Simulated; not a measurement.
# GaAs (triplet): PBE, BLYP, r2SCAN, B97M-V, PBE0, B3LYP over vertical spin and charge gaps, def2-QZVPP, part 2 of 3

Gaussian basis; def2-QZVPP, all electrons in the functionals. Earlier steps stand in the parts before.

### Step 14. r2SCAN, charge 0, quintet

Input file in.yaml:

```yaml
crystal:
  periodic: [false, false, false]
  atoms:
    - {symbol: Ga, position_ang: [0.000000, 0.000000, 0.000000]}
    - {symbol: As, position_ang: [0.000000, 0.000000, 2.327300]}
basis:
  gaussian: {orbitals: "def2-QZVPP.json"}
magnetization: {spin_polarized: true, initial_magnetization: 4}
hamiltonian: {xc: {name: r2SCAN}}
```

Launch:

```console
> dft run in.yaml --threads 1 --pin off --events-out ev --progress --plain --max-ram 2393MiB
```

What it wrote, shortened:

```text
Functional definition: r2SCAN
  name "r2SCAN"
  cite "Furness, Kaplan, Ning, Perdew & Sun, J. Phys. Chem. Lett. 11, 8208 (2020) doi:10.1021/acs.jpclett.0c02405"
  cite "Furness, Kaplan, Ning, Perdew & Sun, J. Phys. Chem. Lett. 11, 9248 (2020) doi:10.1021/acs.jpclett.0c03077"
  parent r2scan
[...]
996 factors; their error is unknown
[...]
mean field -113217.86183794 eV, -4160.6796807211 hartree, gradient 5.8e-5 eV, S^2 6.008587; 1 other end points of the search recorded, 0 dependent functions left out
reference -113217.86185527 eV, -4160.6796813580 hartree; 34, 30 occupied and 144, 148 virtual orbitals, 996 factors
Total energy: -113217.86185527 eV, -4160.6796813580 hartree
```

Wall time 20 s (1 thread of Arm Neoverse V2, shared host); peak memory 0.38 GiB.

From the report: ⟨S²⟩ of the determinant 6.009 (pure quintet: 6.00).

From charge 0, triplet: +201.6 kJ/mol.

### Step 15. r2SCAN, charge 1, doublet

Changes to in.yaml since step 14:

```diff
@@ -7,3 +7,4 @@
   gaussian: {orbitals: "def2-QZVPP.json"}
-magnetization: {spin_polarized: true, initial_magnetization: 4}
+total_charge: 1
+magnetization: {spin_polarized: true, initial_magnetization: 1}
 hamiltonian: {xc: {name: r2SCAN}}
```

Launched as before.

What it wrote, shortened:

```text
Functional definition: r2SCAN
  name "r2SCAN"
  cite "Furness, Kaplan, Ning, Perdew & Sun, J. Phys. Chem. Lett. 11, 8208 (2020) doi:10.1021/acs.jpclett.0c02405"
  cite "Furness, Kaplan, Ning, Perdew & Sun, J. Phys. Chem. Lett. 11, 9248 (2020) doi:10.1021/acs.jpclett.0c03077"
  parent r2scan
[...]
996 factors; their error is unknown
[...]
mean field -113211.98446253 eV, -4160.4636911588 hartree, gradient 1.2e-5 eV, S^2 1.772664; 7 other end points of the search recorded, 0 dependent functions left out
reference -113211.98447885 eV, -4160.4636917586 hartree; 32, 31 occupied and 146, 147 virtual orbitals, 996 factors
Total energy: -113211.98447885 eV, -4160.4636917586 hartree
```

It took 88 s on 1 thread of Arm Neoverse V2, shared host; peak memory 0.47 GiB.

From the report: ⟨S²⟩ of the determinant 1.773 (pure doublet: 0.75). The determinant is far from a pure spin state, so its energy mixes those of several spin states (harmless only where they are near-degenerate, as at dissociation).

From charge 0, triplet: +768.7 kJ/mol.

### Step 16. r2SCAN, charge 1, quartet

Changes to in.yaml since step 15:

```diff
@@ -8,3 +8,3 @@
 total_charge: 1
-magnetization: {spin_polarized: true, initial_magnetization: 1}
+magnetization: {spin_polarized: true, initial_magnetization: 3}
 hamiltonian: {xc: {name: r2SCAN}}
```

The command is unchanged.

What it wrote, shortened:

```text
Functional definition: r2SCAN
  name "r2SCAN"
  cite "Furness, Kaplan, Ning, Perdew & Sun, J. Phys. Chem. Lett. 11, 8208 (2020) doi:10.1021/acs.jpclett.0c02405"
  cite "Furness, Kaplan, Ning, Perdew & Sun, J. Phys. Chem. Lett. 11, 9248 (2020) doi:10.1021/acs.jpclett.0c03077"
  parent r2scan
[...]
996 factors; their error is unknown
[...]
mean field -113212.31238597 eV, -4160.4757421229 hartree, gradient 8.5e-5 eV, S^2 3.759090; 0 other end points of the search recorded, 0 dependent functions left out
reference -113212.31240244 eV, -4160.4757427283 hartree; 33, 30 occupied and 145, 148 virtual orbitals, 996 factors
Total energy: -113212.31240244 eV, -4160.4757427283 hartree
```

Wall time 14 s (1 thread of Arm Neoverse V2, shared host); peak memory 0.27 GiB.

From the report: ⟨S²⟩ of the determinant 3.759 (pure quartet: 3.75).

From charge 0, triplet: +737.1 kJ/mol.

### Step 17. B97M-V, charge 0, triplet

Input file in.yaml:

```yaml
crystal:
  periodic: [false, false, false]
  atoms:
    - {symbol: Ga, position_ang: [0.000000, 0.000000, 0.000000]}
    - {symbol: As, position_ang: [0.000000, 0.000000, 2.327300]}
basis:
  gaussian: {orbitals: "def2-QZVPP.json"}
magnetization: {spin_polarized: true, initial_magnetization: 2}
hamiltonian: {xc: {name: B97M-V}}
```

Launched as before.

What it wrote, shortened:

```text
Functional definition: B97M-V
  name "B97M-V"
  cite "Mardirossian & Head-Gordon, J. Chem. Phys. 142, 074111 (2015) doi:10.1063/1.4907719"
  cite "Becke, J. Chem. Phys. 107, 8554 (1997) doi:10.1063/1.475007"
  cite "Vydrov & Van Voorhis, J. Chem. Phys. 133, 244103 (2010) doi:10.1063/1.3521275"
  # Of w^i u^j: cxij and so on, Table III.
[...]
  gx(w, u) = cx00 + cx01*u + cx02*u^2 + (cx10 + cx11*u)*w
[...]
  gos(w, u) = cos00 + cos01*u + cos03*u^3 + cos10*w + cos32*w^3*u^2
[...]
      + integral(e_c_pw_mod_opposite_spin*gos(b97_w_opposite, b97_u_opposite)) + vv10(b, c)
996 factors; their error is unknown
[...]
mean field -113198.93022959 eV, -4159.9839569465 hartree, gradient 8.3e-6 eV, S^2 2.008449; 8 other end points of the search recorded, 0 dependent functions left out
reference -113198.93027653 eV, -4159.9839586717 hartree; 33, 31 occupied and 145, 147 virtual orbitals, 996 factors
Total energy: -113198.93027653 eV, -4159.9839586717 hartree
```

Wall time 1.9 min (1 thread of Arm Neoverse V2, shared host); peak memory 0.52 GiB.

From the report: ⟨S²⟩ of the determinant 2.008 (pure triplet: 2.00).

### Step 18. B97M-V, charge 0, singlet

Changes to in.yaml since step 17:

```diff
@@ -7,3 +7,3 @@
   gaussian: {orbitals: "def2-QZVPP.json"}
-magnetization: {spin_polarized: true, initial_magnetization: 2}
+magnetization: {spin_polarized: true, initial_magnetization: 0}
 hamiltonian: {xc: {name: B97M-V}}
```

The command is unchanged.

What it wrote, shortened:

```text
Functional definition: B97M-V
  name "B97M-V"
  cite "Mardirossian & Head-Gordon, J. Chem. Phys. 142, 074111 (2015) doi:10.1063/1.4907719"
  cite "Becke, J. Chem. Phys. 107, 8554 (1997) doi:10.1063/1.475007"
  cite "Vydrov & Van Voorhis, J. Chem. Phys. 133, 244103 (2010) doi:10.1063/1.3521275"
  # Of w^i u^j: cxij and so on, Table III.
[...]
  gx(w, u) = cx00 + cx01*u + cx02*u^2 + (cx10 + cx11*u)*w
[...]
      + integral(e_c_pw_mod_opposite_spin*gos(b97_w_opposite, b97_u_opposite)) + vv10(b, c)
996 factors; their error is unknown
[...]
mean field -113198.71962135 eV, -4159.9762172366 hartree, gradient 6.2e-6 eV, S^2 1.012955; 17 other end points of the search recorded, 0 dependent functions left out
reference -113198.71966755 eV, -4159.9762189344 hartree; 32, 32 occupied and 146, 146 virtual orbitals, 996 factors
Total energy: -113198.71966755 eV, -4159.9762189344 hartree
```

Wall time 4.5 min (1 thread of Arm Neoverse V2, shared host); peak memory 0.58 GiB.

From the report: ⟨S²⟩ of the determinant 1.013 (pure singlet: 0.00). The determinant is far from a pure spin state, so its energy mixes those of several spin states (harmless only where they are near-degenerate, as at dissociation).

From charge 0, triplet: +20.3 kJ/mol.

### Step 19. B97M-V, charge 0, quintet

Changes to in.yaml since step 18:

```diff
@@ -7,3 +7,3 @@
   gaussian: {orbitals: "def2-QZVPP.json"}
-magnetization: {spin_polarized: true, initial_magnetization: 0}
+magnetization: {spin_polarized: true, initial_magnetization: 4}
 hamiltonian: {xc: {name: B97M-V}}
```

Same command.

What it wrote, shortened:

```text
Functional definition: B97M-V
  name "B97M-V"
  cite "Mardirossian & Head-Gordon, J. Chem. Phys. 142, 074111 (2015) doi:10.1063/1.4907719"
  cite "Becke, J. Chem. Phys. 107, 8554 (1997) doi:10.1063/1.475007"
  cite "Vydrov & Van Voorhis, J. Chem. Phys. 133, 244103 (2010) doi:10.1063/1.3521275"
  # Of w^i u^j: cxij and so on, Table III.
[...]
  gx(w, u) = cx00 + cx01*u + cx02*u^2 + (cx10 + cx11*u)*w
[...]
  gos(w, u) = cos00 + cos01*u + cos03*u^3 + cos10*w + cos32*w^3*u^2
[...]
      + integral(e_c_pw_mod_opposite_spin*gos(b97_w_opposite, b97_u_opposite)) + vv10(b, c)
996 factors; their error is unknown
[...]
mean field -113196.72013080 eV, -4159.9027373141 hartree, gradient 2.1e-5 eV, S^2 6.004722; 1 other end points of the search recorded, 0 dependent functions left out
reference -113196.72018189 eV, -4159.9027391917 hartree; 34, 30 occupied and 144, 148 virtual orbitals, 996 factors
Total energy: -113196.72018189 eV, -4159.9027391917 hartree
```

Wall time 30 s (1 thread of Arm Neoverse V2, shared host); peak memory 0.44 GiB.

From the report: ⟨S²⟩ of the determinant 6.005 (pure quintet: 6.00).

From charge 0, triplet: +213.2 kJ/mol.

### Step 20. B97M-V, charge 1, doublet

Changes to in.yaml since step 19:

```diff
@@ -7,3 +7,4 @@
   gaussian: {orbitals: "def2-QZVPP.json"}
-magnetization: {spin_polarized: true, initial_magnetization: 4}
+total_charge: 1
+magnetization: {spin_polarized: true, initial_magnetization: 1}
 hamiltonian: {xc: {name: B97M-V}}
```

The command is unchanged.

What it wrote, shortened:

```text
Functional definition: B97M-V
  name "B97M-V"
  cite "Mardirossian & Head-Gordon, J. Chem. Phys. 142, 074111 (2015) doi:10.1063/1.4907719"
  cite "Becke, J. Chem. Phys. 107, 8554 (1997) doi:10.1063/1.475007"
  cite "Vydrov & Van Voorhis, J. Chem. Phys. 133, 244103 (2010) doi:10.1063/1.3521275"
  # Of w^i u^j: cxij and so on, Table III.
[...]
  gx(w, u) = cx00 + cx01*u + cx02*u^2 + (cx10 + cx11*u)*w
[...]
      + integral(e_c_pw_mod_opposite_spin*gos(b97_w_opposite, b97_u_opposite)) + vv10(b, c)
996 factors; their error is unknown
[...]
mean field -113190.99923454 eV, -4159.6924982545 hartree, gradient 8.3e-6 eV, S^2 1.761815; 12 other end points of the search recorded, 0 dependent functions left out
reference -113190.99929093 eV, -4159.6925003268 hartree; 32, 31 occupied and 146, 147 virtual orbitals, 996 factors
Total energy: -113190.99929093 eV, -4159.6925003268 hartree
```

Wall time 3.3 min (1 thread of Arm Neoverse V2, shared host); peak memory 0.57 GiB.

From the report: ⟨S²⟩ of the determinant 1.762 (pure doublet: 0.75). The determinant is far from a pure spin state, so its energy mixes those of several spin states (harmless only where they are near-degenerate, as at dissociation).

From charge 0, triplet: +765.2 kJ/mol.

### Step 21. B97M-V, charge 1, quartet

Changes to in.yaml since step 20:

```diff
@@ -8,3 +8,3 @@
 total_charge: 1
-magnetization: {spin_polarized: true, initial_magnetization: 1}
+magnetization: {spin_polarized: true, initial_magnetization: 3}
 hamiltonian: {xc: {name: B97M-V}}
```

Launched as before.

What it wrote, shortened:

```text
Functional definition: B97M-V
  name "B97M-V"
  cite "Mardirossian & Head-Gordon, J. Chem. Phys. 142, 074111 (2015) doi:10.1063/1.4907719"
  cite "Becke, J. Chem. Phys. 107, 8554 (1997) doi:10.1063/1.475007"
  cite "Vydrov & Van Voorhis, J. Chem. Phys. 133, 244103 (2010) doi:10.1063/1.3521275"
  # Of w^i u^j: cxij and so on, Table III.
[...]
  gx(w, u) = cx00 + cx01*u + cx02*u^2 + (cx10 + cx11*u)*w
[...]
  gos(w, u) = cos00 + cos01*u + cos03*u^3 + cos10*w + cos32*w^3*u^2
[...]
      + integral(e_c_pw_mod_opposite_spin*gos(b97_w_opposite, b97_u_opposite)) + vv10(b, c)
996 factors; their error is unknown
[...]
mean field -113191.40811777 eV, -4159.7075244360 hartree, gradient 5.9e-5 eV, S^2 3.754004; 0 other end points of the search recorded, 0 dependent functions left out
reference -113191.40817628 eV, -4159.7075265860 hartree; 33, 30 occupied and 145, 148 virtual orbitals, 996 factors
Total energy: -113191.40817628 eV, -4159.7075265860 hartree
```

Run time: 19 s. Hardware: 1 thread of Arm Neoverse V2, shared host; peak memory 0.33 GiB.

From the report: ⟨S²⟩ of the determinant 3.754 (pure quartet: 3.75).

From charge 0, triplet: +725.8 kJ/mol.

### Step 22. PBE0, charge 0, triplet

Input file in.yaml:

```yaml
crystal:
  periodic: [false, false, false]
  atoms:
    - {symbol: Ga, position_ang: [0.000000, 0.000000, 0.000000]}
    - {symbol: As, position_ang: [0.000000, 0.000000, 2.327300]}
basis:
  gaussian: {orbitals: "def2-QZVPP.json"}
magnetization: {spin_polarized: true, initial_magnetization: 2}
hamiltonian: {xc: {name: PBE0}}
output: {orbitals: {seedname: orbitals}}
```

Launched as before.

What it wrote, shortened:

```text
Functional definition: PBE0
  name "PBE0"
  cite "Adamo & Barone, J. Chem. Phys. 110, 6158 (1999) doi:10.1063/1.478522"
  cite "Perdew, Burke & Ernzerhof, Phys. Rev. Lett. 77, 3865 (1996) doi:10.1103/PhysRevLett.77.3865"
  parent pbe
[...]
1132 factors; their error is unknown
[...]
mean field -113206.25230688 eV, -4160.2530383239 hartree, gradient 3.8e-6 eV, S^2 2.011431; 1 other end points of the search recorded, 0 dependent functions left out
reference -113206.25233123 eV, -4160.2530392187 hartree; 33, 31 occupied and 145, 147 virtual orbitals, 1132 factors
Total energy: -113206.25233123 eV, -4160.2530392187 hartree
```

Run time: 27 s. Hardware: 1 thread of Arm Neoverse V2, shared host; peak memory 0.78 GiB.

From the report: ⟨S²⟩ of the determinant 2.011 (pure triplet: 2.00).

### Step 23. PBE0, charge 0, singlet

Changes to in.yaml since step 22:

```diff
@@ -7,3 +7,3 @@
   gaussian: {orbitals: "def2-QZVPP.json"}
-magnetization: {spin_polarized: true, initial_magnetization: 2}
+magnetization: {spin_polarized: true, initial_magnetization: 0}
 hamiltonian: {xc: {name: PBE0}}
```

The command is unchanged.

What it wrote, shortened:

```text
Functional definition: PBE0
  name "PBE0"
  cite "Adamo & Barone, J. Chem. Phys. 110, 6158 (1999) doi:10.1063/1.478522"
  cite "Perdew, Burke & Ernzerhof, Phys. Rev. Lett. 77, 3865 (1996) doi:10.1103/PhysRevLett.77.3865"
  parent pbe
[...]
1132 factors; their error is unknown
[...]
mean field -113206.06742517 eV, -4160.2462440465 hartree, gradient 4.9e-6 eV, S^2 1.017579; 14 other end points of the search recorded, 0 dependent functions left out
reference -113206.06744904 eV, -4160.2462449236 hartree; 32, 32 occupied and 146, 146 virtual orbitals, 1132 factors
Total energy: -113206.06744904 eV, -4160.2462449236 hartree
```

Run time: 2.1 min. Hardware: 1 thread of Arm Neoverse V2, shared host; peak memory 0.82 GiB.

From the report: ⟨S²⟩ of the determinant 1.018 (pure singlet: 0.00). The determinant is far from a pure spin state, so its energy mixes those of several spin states (harmless only where they are near-degenerate, as at dissociation).

From charge 0, triplet: +17.8 kJ/mol.

### Step 24. PBE0, charge 0, quintet

Changes to in.yaml since step 23:

```diff
@@ -7,3 +7,3 @@
   gaussian: {orbitals: "def2-QZVPP.json"}
-magnetization: {spin_polarized: true, initial_magnetization: 0}
+magnetization: {spin_polarized: true, initial_magnetization: 4}
 hamiltonian: {xc: {name: PBE0}}
```

The command is unchanged.

What it wrote, shortened:

```text
Functional definition: PBE0
  name "PBE0"
  cite "Adamo & Barone, J. Chem. Phys. 110, 6158 (1999) doi:10.1063/1.478522"
  cite "Perdew, Burke & Ernzerhof, Phys. Rev. Lett. 77, 3865 (1996) doi:10.1103/PhysRevLett.77.3865"
  parent pbe
[...]
1132 factors; their error is unknown
[...]
mean field -113204.21215789 eV, -4160.1780642316 hartree, gradient 2.2e-5 eV, S^2 6.006188; 1 other end points of the search recorded, 0 dependent functions left out
reference -113204.21218493 eV, -4160.1780652254 hartree; 34, 30 occupied and 144, 148 virtual orbitals, 1132 factors
Total energy: -113204.21218493 eV, -4160.1780652254 hartree
```

Wall time 15 s (1 thread of Arm Neoverse V2, shared host); peak memory 0.5 GiB.

From the report: ⟨S²⟩ of the determinant 6.006 (pure quintet: 6.00).

From charge 0, triplet: +196.8 kJ/mol.

### Step 25. PBE0, charge 1, doublet

Changes to in.yaml since step 24:

```diff
@@ -7,3 +7,4 @@
   gaussian: {orbitals: "def2-QZVPP.json"}
-magnetization: {spin_polarized: true, initial_magnetization: 4}
+total_charge: 1
+magnetization: {spin_polarized: true, initial_magnetization: 1}
 hamiltonian: {xc: {name: PBE0}}
```

Launched as before.

What it wrote, shortened:

```text
Functional definition: PBE0
  name "PBE0"
  cite "Adamo & Barone, J. Chem. Phys. 110, 6158 (1999) doi:10.1063/1.478522"
  cite "Perdew, Burke & Ernzerhof, Phys. Rev. Lett. 77, 3865 (1996) doi:10.1103/PhysRevLett.77.3865"
  parent pbe
[...]
1132 factors; their error is unknown
[...]
mean field -113198.36533983 eV, -4159.9631976309 hartree, gradient 1.4e-5 eV, S^2 1.766538; 5 other end points of the search recorded, 0 dependent functions left out
reference -113198.36536946 eV, -4159.9631987198 hartree; 32, 31 occupied and 146, 147 virtual orbitals, 1132 factors
Total energy: -113198.36536946 eV, -4159.9631987198 hartree
```

Run time: 68 s. Hardware: 1 thread of Arm Neoverse V2, shared host; peak memory 0.69 GiB.

From the report: ⟨S²⟩ of the determinant 1.767 (pure doublet: 0.75). The determinant is far from a pure spin state, so its energy mixes those of several spin states (harmless only where they are near-degenerate, as at dissociation).

From charge 0, triplet: +761.0 kJ/mol.

[end of part 2 of 3]
